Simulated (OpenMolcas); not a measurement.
# Ag⁵⁺ among point charges: CASSCF and CASPT2 levels and susceptibility

How does a field of 6 point charges split the states of Ag⁵⁺, and what χT follows?

Program: OpenMolcas 26.06. Level of theory: state-averaged CASSCF and CASPT2, spin-orbit coupling by RASSI with atomic mean-field integrals. These are calculated values, not measurements, unless marked.

### Step 1. The atom as given

| Quantity | Value |
| --- | --- |
| Species | Ag⁵⁺ (silver, Z = 47, 42 electrons) |
| Basis | ANO-RCC-VDZP [6s5p3d1f], 43 functions |
| Scalar Hamiltonian | DKH2, point nucleus |
| Inactive shells | 1s 2s 2p 3s 3p 3d 4s 4p |
| Active space | 6 electrons in 5 orbitals (4d) |
| Some configurations of this space | 4d6 |
| Orbitals | optimised for each spin and parity, averaged over all roots |

Outer shells as boxes (Hund's rule):

4d6
```
4d [↑↓][↑ ][↑ ][↑ ][↑ ]
```

The ion sits among 6 point charges of -1.7 e arranged as a trigonal antiprism (D3d), 2.15 Å from the ion, with a polar angle of 71.2° against the regular 54.74°.

Each step is its own input file, run in one work folder so that later steps find the files of earlier ones. Labels, J, g values, rates, χT and fits are worked out afterwards by a script from the matrices that RASSI stores. The input lists half of the charges; inversion (Group=XYZ) makes the rest.

### Step 2. One- and two-electron integrals

a.inp reads:

```
&GATEWAY
Coord
1

Ag 0.0 0.0 0.0
Basis=ANO-RCC-VDZP
Group=XYZ
NoMove
AngMom=0.0 0.0 0.0
AMFI
XField
3 Angstrom 0
0.000000 2.034767 0.694424 -1.700000
1.762160 -1.017383 0.694424 -1.700000
1.762160 1.017383 -0.694424 -1.700000
&SEWARD
```

On the command line:

```bash
$ OMP_NUM_THREADS=1 MOLCAS_MEM=1689 MOLCAS_PROJECT=a pymolcas a.inp > a.log
```

Log:

```text
Basis set label: AG.ANO-RCC...6S5P3D1F.

      Electronic valence basis set:
      ------------------
      Associated Effective Charge  47.000000 au
      Associated Actual Charge     47.000000 au
      Nuclear Model: Point charge

      Shell  nPrim  nBasis  Cartesian Spherical Contaminant
         s      21       6        X
         p      18       5        X
         d      13       3                 X
         f       6       1                 X
                  Relativistic Douglas-Kroll-Hess integrals:
                    - DKH order of Hamiltonian: 2
                    - DKH order of Properties : 0
                  Atomic mean-field integrals
```

### Step 3. CASSCF: quintets of even parity, 5 roots

a.inp reads:

```
&RASSCF
FileOrb=start.orb
Symmetry=1
Spin=5
nActEl=6 0 0
Inactive=9 9
Ras2=5 0
CIRoot=5 5 1
SDav=5
CIMx=300
Iter=120 100
PrWF=0.3
OrbListing=Nothing
MaxOrb=0
>>> COPY $Project.JobIph JOB001
```

start.orb holds the contracted functions of the basis, ordered by shell, or the orbitals of the step before.

Log, shortened:

```text
[...]
      Number of active orbitals                  5
[...]
      Spin quantum number                      2.0
[...]
      Active orbitals                            5   0
[...]
      Number of CSFs                             5
      Number of root(s) required                 5
[...]
      Convergence after  7 iterations
[...]
      Natural orbitals and occupation numbers for root  1
      sym 1:   1.000000   1.000000   2.000000   1.000000   1.000000
      Natural orbitals and occupation numbers for root  2
      sym 1:   1.000000   2.000000   1.000000   1.000000   1.000000
      Natural orbitals and occupation numbers for root  3
      sym 1:   1.000000   1.000000   2.000000   1.000000   1.000000
::    RASSCF root number  1 Total energy:  -5318.04341565
::    RASSCF root number  2 Total energy:  -5318.03084246
::    RASSCF root number  3 Total energy:  -5318.03084243
::    RASSCF root number  4 Total energy:  -5317.99342686
::    RASSCF root number  5 Total energy:  -5317.99342686
```

### Step 4. Reference wave functions, triplets of even parity, 45 roots

a.inp reads:

```
&RASSCF
FileOrb=start.orb
Symmetry=1
Spin=3
nActEl=6 0 0
Inactive=9 9
Ras2=5 0
CIRoot=45 45 1
SDav=45
CIMx=300
Iter=120 100
PrWF=0.3
OrbListing=Nothing
MaxOrb=0
>>> COPY $Project.JobIph JOB002
```

On the command line:

```bash
$ OMP_NUM_THREADS=1 MOLCAS_MEM=1689 MOLCAS_PROJECT=a pymolcas a.inp > a.log
```

Log, shortened:

```text
[...]
      Number of active orbitals                  5
[...]
      Spin quantum number                      1.0
[...]
      Active orbitals                            5   0
[...]
      Number of CSFs                            45
      Number of root(s) required                45
[...]
      Convergence after  7 iterations
[...]
      Natural orbitals and occupation numbers for root  1
      sym 1:   0.706290   1.408838   1.769744   1.408838   0.706290
      Natural orbitals and occupation numbers for root  2
      sym 1:   0.587655   1.749087   1.449768   1.282314   0.931175
      Natural orbitals and occupation numbers for root  3
      sym 1:   0.591458   0.921955   1.260191   1.725369   1.501027
::    RASSCF root number  1 Total energy:  -5317.93622529
::    RASSCF root number  2 Total energy:  -5317.93379959
::    RASSCF root number  3 Total energy:  -5317.93379958
[...]
::    RASSCF root number 27 Total energy:  -5317.87468387
::    RASSCF root number 28 Total energy:  -5317.87450704
::    RASSCF root number 29 Total energy:  -5317.87271135
::    RASSCF root number 30 Total energy:  -5317.87271135
```

### Step 5. CASSCF: singlets of even parity, 50 roots

a.inp reads:

```
&RASSCF
FileOrb=start.orb
Symmetry=1
Spin=1
nActEl=6 0 0
Inactive=9 9
Ras2=5 0
CIRoot=50 50 1
SDav=50
CIMx=300
Iter=120 100
PrWF=0.3
OrbListing=Nothing
MaxOrb=0
>>> COPY $Project.JobIph JOB003
```

Log, shortened:

```text
[...]
      Number of active orbitals                  5
[...]
      Spin quantum number                      0.0
[...]
      Active orbitals                            5   0
[...]
      Number of CSFs                            50
      Number of root(s) required                50
[...]
      Convergence after  7 iterations
[...]
      Natural orbitals and occupation numbers for root  1
      sym 1:   0.529116   1.956608   0.529116   1.492580   1.492580
      Natural orbitals and occupation numbers for root  2
      sym 1:   0.753982   1.989118   0.753982   1.251459   1.251459
      Natural orbitals and occupation numbers for root  3
      sym 1:   0.769169   1.768497   1.346582   1.346582   0.769169
::    RASSCF root number  1 Total energy:  -5317.89192952
::    RASSCF root number  2 Total energy:  -5317.89059946
::    RASSCF root number  3 Total energy:  -5317.88084971
[...]
::    RASSCF root number 27 Total energy:  -5317.81966479
::    RASSCF root number 28 Total energy:  -5317.81353724
::    RASSCF root number 29 Total energy:  -5317.81353723
::    RASSCF root number 30 Total energy:  -5317.78996226
```

### Step 6. State interaction with spin-orbit coupling

a.inp reads:

```
&RASSI
NrOfJobIphs=3 5 45 50
1 2 3 4 5
1 2 3 4 5 6 7 8 9 10 11 12 13 14 15 16 17 18 19 20 21 22 23 24 25 26 27
28 29 30 31 32 33 34 35 36 37 38 39 40 41 42 43 44 45
1 2 3 4 5 6 7 8 9 10 11 12 13 14 15 16 17 18 19 20 21 22 23 24 25 26 27
28 29 30 31 32 33 34 35 36 37 38 39 40 41 42 43 44 45 46 47 48 49 50
IphNames
JOB001
JOB002
JOB003
EJob
SpinOrbit
DIPRint=1.0
SOCoupling=1000.0
Subsets=2
Property=9
'ANGMOM' 1 'ANGMOM' 2 'ANGMOM' 3 'MLTPL  1' 1 'MLTPL  1' 2 'MLTPL  1' 3
'AMFI' 1 'AMFI' 2 'AMFI' 3
SOProperty=3
'ANGMOM' 1 'ANGMOM' 2 'ANGMOM' 3
```

Log:

```text
SPIN-FREE ENERGIES:
  (Shifted by EMIN (a.u.) =      -5318.0434156454)

 SF State       Relative EMIN(au)   Rel lowest level(eV)    D:o, cm**(-1)      L_eff

     1             0.0000000000        0.0000000000              0.0000         2.0
     2             0.0125731853        0.3421338011           2759.4952         2.0
     3             0.0125732164        0.3421346477           2759.5020         2.0
     4             0.0499887818        1.3602640504          10971.2695         2.0
     5             0.0499887883        1.3602642254          10971.2709         2.0
     6             0.1071903552        2.9167981578          23525.5637         4.4
     7             0.1096160561        2.9828048425          24057.9435         4.6
     8             0.1096160616        2.9828049913          24057.9447         4.6
     9             0.1103851914        3.0037340793          24226.7492         4.6
    10             0.1103851914        3.0037340793          24226.7492         4.6
    11             0.1107507811        3.0136822812          24306.9869         4.7
    12             0.1190292164        3.2389499814          26123.8934         4.5
    13             0.1190292202        3.2389500859          26123.8942         4.5
    14             0.1227645097        3.3405924894          26943.6955         4.3
    15             0.1227645224        3.3405928372          26943.6983         4.3
    16             0.1276196954        3.4727088251          28009.2856         3.2
    17             0.1276196961        3.4727088423          28009.2857         3.2
    18             0.1279130312        3.4806908986          28073.6654         3.8
    19             0.1299788509        3.5369047147          28527.0604         3.9
    20             0.1299788599        3.5369049593          28527.0624         3.9
    21             0.1317463751        3.5850014991          28914.9871         4.0
    22             0.1364844002        3.7139297296          29954.8634         3.7
    23             0.1415038335        3.8505154686          31056.5017         2.4
    24             0.1415038335        3.8505154686          31056.5017         2.4
    25             0.1437737961        3.9122842971          31554.7009         3.2
    26             0.1442196707        3.9244171646          31652.5591         3.0
    51             0.1514861206        4.1221473395          33247.3605         5.7
    52             0.1528161840        4.1583402080          33539.2757         5.9
    27             0.1534598678        4.1758557360          33680.5479         2.6
    28             0.1571883915        4.2773140347          34498.8643         3.7
    29             0.1571884007        4.2773142860          34498.8663         3.7
    53             0.1625659367        4.4236444950          35679.0990         4.9
    54             0.1642651806        4.4698832768          36052.0400         5.3
    55             0.1642651885        4.4698834913          36052.0417         5.3
    30             0.1665186392        4.5312030079          36546.6169         4.1
    31             0.1665186446        4.5312031566          36546.6181         4.1
    56             0.1671153805        4.5474411668          36677.5865         5.5
    57             0.1671153825        4.5474412221          36677.5870         5.5
    32             0.1687317788        4.5914256060          37032.3450         4.2
    33             0.1689086089        4.5962373972          37071.1547         4.2
Eigenvalues of complex Hamiltonian:
   -----------------------------------
  (Shifted by EMIN (a.u.) =      -5318.0434156454)

 SO State       Relative EMIN(au)   Rel lowest level(eV)    D:o, cm**(-1)     J-value

     1            -0.0099616477        0.0000000000              0.0000         3.8
     2            -0.0091530556        0.0220029137            177.4655         3.7
     3            -0.0091530481        0.0220031163            177.4671         3.7
     4            -0.0065139003        0.0938179886            756.6931         3.1
     5            -0.0065139002        0.0938179888            756.6931         3.1
     6             0.0032081045        0.3583672139           2890.4265         2.4
     7             0.0032158433        0.3585777981           2892.1250         2.4
     8             0.0088280008        0.5112923833           4123.8512         2.1
     9             0.0088280009        0.5112923874           4123.8512         2.1
    10             0.0112205623        0.5763972989           4648.9577         2.6
    11             0.0112205824        0.5763978471           4648.9622         2.6
    12             0.0121532394        0.6017767369           4853.6567         2.8
    13             0.0163332691        0.7155211381           5771.0672         1.6
    14             0.0165620041        0.7217453339           5821.2687         1.4
    15             0.0165620059        0.7217453826           5821.2691         1.4
    16             0.0353081205        1.2318531498           9935.5657         1.6
    17             0.0353081205        1.2318531499           9935.5657         1.6
    18             0.0424023778        1.4248977240          11492.5752         2.0
    19             0.0424480962        1.4261417861          11502.6092         1.9
    20             0.0477393713        1.5701247158          12663.9099         2.1
    21             0.0477393775        1.5701248848          12663.9112         2.1
    22             0.0524185326        1.6974511827          13690.8671         2.0
    23             0.0524185337        1.6974512118          13690.8673         2.0
    24             0.0566045310        1.8113580013          14609.5875         1.4
    25             0.0569254122        1.8200896232          14680.0128         1.4
    26             0.0939311035        2.8270657834          22801.8233         3.9
    27             0.0939311074        2.8270658890          22801.8241         3.9
    28             0.0947747637        2.8500229471          22986.9853         3.8
    29             0.0947747676        2.8500230531          22986.9862         3.8
    30             0.0955763992        2.8718365593          23162.9239         3.6
    31             0.0964749308        2.8962868486          23360.1288         4.0
    32             0.0978489297        2.9336752649          23661.6867         4.1
    33             0.1005781733        3.0079417647          24260.6865         4.0
    34             0.1005781757        3.0079418313          24260.6870         4.0
    35             0.1027587614        3.0672785913          24739.2702         3.4
    36             0.1027587627        3.0672786259          24739.2705         3.4
    37             0.1059155699        3.1531797267          25432.1096         2.9
    38             0.1065558485        3.1706025940          25572.6345         2.3
    39             0.1079190754        3.2076978886          25871.8283         3.3
    40             0.1096800548        3.2556165798          26258.3186         3.9
    41             0.1106718324        3.2826042230          26475.9886         4.1
Weights of the five most important spin-orbit-free states for each spin-orbit state.

 SO State  Total energy (au)           Spin-free states, spin, and weights
 -------------------------------------------------------------------------------------------------------
    1        -0.009962       1 2.0  0.7561    2 2.0  0.1067    3 2.0  0.1067   18 1.0  0.0090    6 1.0  0.0028
    2        -0.009153       1 2.0  0.7482    2 2.0  0.1968    3 2.0  0.0255   18 1.0  0.0062   17 1.0  0.0048
    3        -0.009153       1 2.0  0.7482    3 2.0  0.1968    2 2.0  0.0255   18 1.0  0.0062   16 1.0  0.0048
    4        -0.006514       1 2.0  0.7333    3 2.0  0.1195    2 2.0  0.1193    4 2.0  0.0055   16 1.0  0.0027
    5        -0.006514       1 2.0  0.7333    2 2.0  0.1195    3 2.0  0.1193    5 2.0  0.0055   17 1.0  0.0027
    6         0.003208       2 2.0  0.4729    3 2.0  0.4729    5 2.0  0.0141    4 2.0  0.0141   20 1.0  0.0031
    7         0.003216       2 2.0  0.4726    3 2.0  0.4726    4 2.0  0.0140    5 2.0  0.0140   19 1.0  0.0032
    8         0.008828       2 2.0  0.3534    3 2.0  0.3488    1 2.0  0.2480    5 2.0  0.0196   24 1.0  0.0051
    9         0.008828       3 2.0  0.3534    2 2.0  0.3488    1 2.0  0.2480    4 2.0  0.0196   23 1.0  0.0051
   10         0.011221       2 2.0  0.7828    1 2.0  0.0939    3 2.0  0.0870    5 2.0  0.0074    4 2.0  0.0074
   11         0.011221       3 2.0  0.7828    1 2.0  0.0939    2 2.0  0.0870    4 2.0  0.0074    5 2.0  0.0074
   12         0.012153       3 2.0  0.4871    2 2.0  0.4871    5 2.0  0.0048    4 2.0  0.0048   16 1.0  0.0024
```

These steps took 23 s in all on 1 thread of Arm Neoverse V1, shared host.

States without spin-orbit coupling:

```
state  degeneracy  E (cm-1)  free-ion L (%)
  5A1           1         0         D (100)
   5E           2      2759         D (100)
   5E           2     10971         D (100)
  3A2           1     23526          H (60)
   3E           2     24058          H (73)
   3E           2     24227          H (70)
  3A1           1     24307          H (68)
   3E           2     26124          H (69)
   3E           2     26944          H (57)
   3E           2     28009          F (36)
  3A2           1     28074          F (40)
   3E           2     28527          H (40)
  3A2           1     28915          H (58)
  3A1           1     29955          G (67)
   3E           2     31057          P (56)
  3A1           1     31555          F (75)
  3A2           1     31653          F (76)
  1A1           1     33247          I (83)
  1A2           1     33539          I (94)
  3A2           1     33681          F (46)
   3E           2     34499          F (37)
  1A1           1     35679          G (53)
   1E           2     36052          I (63)
   3E           2     36547          G (53)
```

With spin-orbit coupling:

```csv
E (cm-1),Degeneracy,Label,2S+1,g
0.0,1,A1,5,
177.5,2,E,5,0.00 0.00 3.72
756.7,2,E,5,0.00 0.00 7.44
2890,1,A2,5,
2892,1,A1,5,
4124,2,E,5,0.00 0.00 6.34
4649,2,E,5,0.00 0.00 2.77
4854,1,A2,5,
5771,1,A1,5,
5821,2,E,5,0.00 0.00 5.74
9936,2,E,5,0.00 0.00 11.45
11493,1,A2,5,
11503,1,A1,5,
12664,2,E,5,0.00 0.00 3.94
13691,2,E,5,0.00 0.00 0.01
14610,1,A1,5,
14680,1,A2,5,
22802,2,E,3,0.00 0.00 1.86
22987,2,E,3,0.00 0.00 0.51
23163,1,A1,3,
23360,1,A1,3,
23662,1,A2,3,
24261,2,E,3,0.00 0.00 7.23
24739,2,E,3,0.00 0.00 10.08
```

The table of states holds 24 of 67 computed; the rest, higher up, is left out. Principal g values are given for doublets only; a zero marks a field direction without first-order Zeeman splitting.

Powder χT (cm³ K/mol): 0.08 at 2 K, 0.20 at 5 K, 0.40 at 10 K, 0.81 at 20 K, 1.99 at 50 K, 3.34 at 100 K, 3.93 at 150 K, 4.22 at 200 K, 4.39 at 250 K, 4.50 at 300 K.

Orbitals of the lowest block (energies include the constant potential of the surroundings):

| shell | space | energy (hartree) | mean occupation | ⟨r²⟩ (bohr²) |
| --- | --- | --- | --- | --- |
| 1s | inactive | -942.3016 | 2.000 | 0.00127 |
| 2s | inactive | -142.2129 | 2.000 | 0.0213 |
| 2p | inactive | -127.4369 | 6.000 | 0.0169 |
| 3s | inactive | -27.7039 | 2.000 | 0.154 |
| 3p | inactive | -22.7129 | 6.000 | 0.155 |
| 3d | inactive | -14.8144 | 10.000 | 0.141 |
| 4s | inactive | -4.4958 | 2.000 | 0.940 |
| 4p | inactive | -2.9088 | 6.000 | 1.07 |
| 4d | RAS2 |  | 6.000 | 1.59 |

[end of part 1 of 2]
